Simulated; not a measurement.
# CdF2: stress in a strained cell, part 2 of 2

Aim: deform CdF2 (zz strain of +1 %) and compute stress, forces and field gradients with LAPW, PAW and all-electron datasets made for the crystal.

DFT LDA; a database cell (COD). «Crystal datasets» are all-electron PAW datasets made for this crystal.

## (5) Datasets made for this crystal

File input.yaml:

```yaml
crystal:
  lattice:
    - [0.0, 2.694, 2.72094]
    - [2.694, 0.0, 2.72094]
    - [2.694, 2.694, 0.0]
  atoms:
    - { symbol: Cd, position: [0.0, 0.0, 0.0] }
    - { symbol: F, position: [0.25, 0.25, 0.25] }
    - { symbol: F, position: [0.75, 0.75, 0.75] }
kpoints:
  mp_grid: { grid: [8, 8, 8] }
scf:
  occupations: { method: fermi_dirac, width: 0.02 }
hamiltonian:
  xc: lda
  pseudopotentials: { kind: all_electron, datasets: crystal }
output:
  forces: true
  stress: true
  eigenvalues: true
  efg: { contact_densities: true }
```

On the command line:

```bash
$ dft run input.yaml --threads 1 --pin off --max-ram 4096MiB --backend cpu --events-out ev --progress --plain --runs-dir out
```

The program printed:

```text
hamiltonian.pseudopotentials.datasets: crystal makes datasets for this crystal and solves the spheres of its atoms anew in each pass: cutoff 340.0 eV, the density's 1360.0 eV; for an error of 0.50 meV an atom under PBE, 1.5 meV for the cell; an energy difference from a run of another recipe may be off by several times the error for the cell, under r2SCAN by more, where some 0.1 meV an atom stays at smaller errors; F in spheres of 1.053 Å, 7 of its electrons in bands; Cd in spheres of 1.281 Å, 12 of its electrons in bands, 8 on its site; only band paths and densities of states list, in semicore columns, the levels of the semicore shells that are solved separately: 4s of Cd, 4p of Cd
Cd: output.efg is read without spin–orbit coupling, which moves field gradients at and beside such atoms by some per cent and up to a factor of two; PAW files take it under magnetization.noncollinear and magnetization.spin_orbit
Engine: dft
Pseudopotentials: kind: all_electron
Pseudopotential: Cd, paw, valence charge 20, recommended cutoff 340 eV (normal), Koelling and Harmon's equation, gaussian nucleus
Pseudopotential: F, paw, valence charge 7, recommended cutoff 340 eV (normal), Koelling and Harmon's equation, gaussian nucleus
Functional definition: SPW92
  exchange = slater_x
  correlation = pw_c
Crystal: 3 atoms, lattice volume = 39.495 Å³
Basis set: ecut = 340 eV, 537 PW (Γ)
Bands: 17, of which v1, the nominal top of the filled ones, is band 13 counted from 1 (12 counted from 0)
Symmetry: 16 space group operations
Space group: I4/mmm (ITA 139), of the structure as read, at distance tolerance 3.4e-5 Å
k-points: 59 of 512
Non-local potential: Cd, projectors of the file, l = 0: 1, l = 1: 1, l = 2: 2
Non-local potential: F, projectors of the file, l = 0: 2, l = 1: 2
PAW form: soft (Blöchl's): semilocal exchange-correlation on the pseudo side does not see the compensation charge
PAW one-centre angular grid: Cd, 590 points (default); XC on its mesh's 1845 points in the sphere
PAW one-centre angular grid: F, 110 points (default); XC on its mesh's 1947 points in the sphere
Initial density: superposition of atomic densities (neutral atoms: chi_scale 0, normalization atom)
Initial wavefunctions: pseudopotential atomic-orbital guess
Functional: x = slater, c = lda
iter 1 solved again at ethr=1.60e-2 eV; its pass at ethr=1.00e-1 eV (dr2=4.15e0 eV) is discarded
SCF iter   1: F=—  HF=-157509.784914 eV  |F-HF|=—  |Δ(HF+E_count)|=         —  Δρ=1.03e-1  dr2=4.24e0  ethr=1.60e-2  ⟨swp⟩=2.0  Hψ=5205  notcnv=0
preconditioner: auto → none  [insulator: Δε(μ)=3.811 eV  Ē_g=16.449 eV  σ=0.020 eV  W_gap=1.00  n_scr=14 (ndim 8)  ℏωp=30.1 eV  f_vac=0.050  D(μ)=0.00/eV (n_scr^D=0)  ε∞_Penn≈4.4]
SCF iter   2: F=—  HF=-157508.774749 eV  |F-HF|=—  |Δ(HF+E_count)|=    1.01e0  Δρ=6.62e-2  dr2=9.25e-1  ethr=1.60e-2  ⟨swp⟩=3.0  Hψ=2687  notcnv=0
iter 3 solved again at ethr=2.87e-4 eV; its pass at ethr=3.56e-3 eV (dr2=7.47e-2 eV) is discarded
SCF iter   3: F=—  HF=-157508.402982 eV  |F-HF|=—  |Δ(HF+E_count)|=   3.72e-1  Δρ=1.50e-2  dr2=7.54e-2  ethr=2.87e-4  ⟨swp⟩=2.0  Hψ=5153  notcnv=0  defer=1
SCF iter   4: F=—  HF=-157508.381904 eV  |F-HF|=—  |Δ(HF+E_count)|=   2.11e-2  Δρ=2.95e-3  dr2=2.71e-3  ethr=2.87e-4  ⟨swp⟩=3.0  Hψ=2202  notcnv=0  defer=1
SCF iter   5: F=—  HF=-157508.382549 eV  |F-HF|=—  |Δ(HF+E_count)|=   6.45e-4  Δρ=5.87e-4  dr2=1.11e-4  ethr=1.04e-5  ⟨swp⟩=3.0  Hψ=3071  notcnv=0  defer=1
SCF iter   6: F=—  HF=-157508.382486 eV  |F-HF|=—  |Δ(HF+E_count)|=   6.28e-5  Δρ=1.24e-4  dr2=4.20e-6  ethr=4.28e-7  ⟨swp⟩=3.0  Hψ=2076  notcnv=0  defer=1
SCF iter   7: F=—  HF=-157508.382485 eV  |F-HF|=—  |Δ(HF+E_count)|=   1.56e-6  Δρ=2.21e-5  dr2=7.82e-8  ethr=1.61e-8  ⟨swp⟩=3.0  Hψ=2043  notcnv=0  defer=1
SCF iter   8: F=-157508.382485 eV  HF=-157508.382485 eV  |F-HF|=3.00e-9  |Δ(HF+E_count)|=   8.73e-8  Δρ=4.32e-6  dr2=2.39e-9  ethr=3.01e-10  ⟨swp⟩=3.0  Hψ=2363  notcnv=0  defer=1
SCF 1 converged in 8 iterations: F = -157508.382491 eV  dr2 = 2.39e-9
  Residual-converged pass: ⟨swp⟩=2.4  Hψ=1779  notcnv=0  max |occ|·‖R‖ = 6.5e-6 eV (tolerance 6.5e-6 eV)  dr2=2.39e-9  dr2_onsite=3.38e-9  max |Δocc| = 0.0e0
SCF converged after 8 iterations
Free energy (F): -157508.382491 eV
Harris-Foulkes:  -157508.382491 eV  (|F-HF|=3.00e-9)
Internal energy: -157508.382491 eV  (E = F + TS)
E sigma→0 (E₀):  -157508.382491 eV
Past the cutoff: the bands carry plane waves up to 1.75 times it, of which those up to 1.5 times it add -0.000118 eV an atom, each by itself; the spheres take 0.000296 eV an atom off the energy for waves past 1.75 times it
By the cutoff:   a pressure is off by up to 0.009 GPa (1.2 times the spheres' own share and the shells' term, over an atom's volume, and 0.004 GPa: a bound that held against runs at twice the plane waves)
Past the cutoffs: a stress includes 0.0047 GPa for waves and charges beyond them, in addition to the slope of what the spheres take
In the spheres:  the bands' charges fall short by 3.3e-6 e at most (sound up to 1e-3), those of shells solved beside the bands by 1.6e-7 e (sound up to 5e-4)
Fermi energy:    7.896660 eV
--- Per-component energies (eV) ---
  The terms above E_closure are by the made datasets' own strengths, without shells solved beside the bands.
--- Forces (eV/Å), atoms counted from 1 ---
  atom   1  Cd     0.00000000     0.00000000    -0.00000000
  atom   2  F     -0.00000000     0.00000000     0.00000000
  atom   3  F      0.00000000     0.00000000     0.00000000
  max |Σ_I F_I| component: 1.26e-29 eV/Å
--- Stress (GPa, compression-positive) ---
       -6.258614       0.000000       0.000000
        0.000000      -6.258614      -0.000000
        0.000000      -0.000000      -7.374171
  P = ⅓ Tr σ = -6.6305 GPa (-66.305 kbar)
  It holds what live shells' own plane waves past their cutoff add
--- PAW observables at the nuclei: V_zz in 10²¹ V/m², potentials from the cell's mean, atoms counted from 1 ---
  atom   1  Cd V_zz =    -0.250893   η = 0.0000   by run symmetry: allowed
            electrostatic potential = -7701.626674 V   contact ρ = 1031599.962281 e/Å³
  atom   2  F  V_zz =    +0.287616   η = 0.0000   by run symmetry: allowed
            electrostatic potential = -737.612605 V   contact ρ = 3086.981027 e/Å³
  atom   3  F  V_zz =    +0.287616   η = 0.0000   by run symmetry: allowed
            electrostatic potential = -737.612605 V   contact ρ = 3086.981027 e/Å³
--- Band table (eV; the first three rows and the last of 59) ---
  k-point 0: bands = ["-13.9119", "-12.7685", "0.9026", "0.9067", "0.9067", "2.1414", "2.1473", "5.4475", "5.5328", "5.5328", "5.9956", "5.9956", "6.0251", "9.2544", "18.7489"]
  k-point 1: bands = ["-13.8602", "-12.8140", "0.9628", "0.9667", "1.0721", "2.1230", "2.1283", "5.0115", "5.3811", "5.4232", "5.8877", "6.0096", "6.0208", "9.8500", "18.0365"]
  k-point 2: bands = ["-13.7197", "-12.9372", "1.0984", "1.1060", "1.5206", "2.1086", "2.1107", "4.2652", "5.1019", "5.1318", "5.3535", "6.0476", "6.0491", "11.1593", "16.8698"]
  k-point 58: bands = ["-13.4390", "-13.1337", "1.0950", "1.8819", "1.8819", "2.2616", "2.4144", "3.3647", "3.5114", "3.5114", "5.9402", "6.4142", "6.4142", "14.1644", "15.8105"]
```

Run time: 10 s. Hardware: 1 thread of Arm Neoverse V1, shared host; peak memory 0.55 GiB.

In short: pressure -6.63 GPa; gap on the k mesh 2.75 eV; Vzz Cd1 -0.25 (η = 0.00), F2 0.29 (η = 0.00) (10²¹ V/m²).

## (6) Stress and forces compared

Stress (GPa, compression positive):

| method | xx | yy | zz | yz | xz | xy |
| --- | --- | --- | --- | --- | --- | --- |
| LAPW | -6.26 | -6.26 | -7.37 | 0.00 | 0.00 | 0.00 |
| PAW | -6.28 | -6.28 | -7.40 | 0.00 | 0.00 | 0.00 |
| crystal datasets | -6.26 | -6.26 | -7.37 | 0.00 | 0.00 | 0.00 |

| method | pressure (GPa) | gap on the k mesh (eV) | Vzz Cd1 (10²¹ V/m²) | Vzz F2 (10²¹ V/m²) | SCF cycles, all passes |
| --- | --- | --- | --- | --- | --- |
| LAPW | -6.63 | 2.75 | – | – | 8 |
| PAW | -6.66 | 2.77 | -0.25 | 0.29 | 6 |
| crystal datasets | -6.63 | 2.75 | -0.25 | 0.29 | 8 |

## (7) What came out

What follows sums up all 2 parts.

| quantity | value |
| --- | --- |
| pressure | LAPW -6.63, PAW -6.66, crystal datasets -6.63 GPa |
| largest shear or deviatoric stress (LAPW) | 0.74 GPa |

The largest part of the stress beyond the pressure is 0.74 GPa in size, in the zz component; the atoms are carried along and not relaxed. No run of the undeformed cell stands beside it, so the pressure holds what the given cell had before the change. PAW: stress within 0.03 GPa of LAPW. Crystal datasets: stress within 0.01 GPa of LAPW.
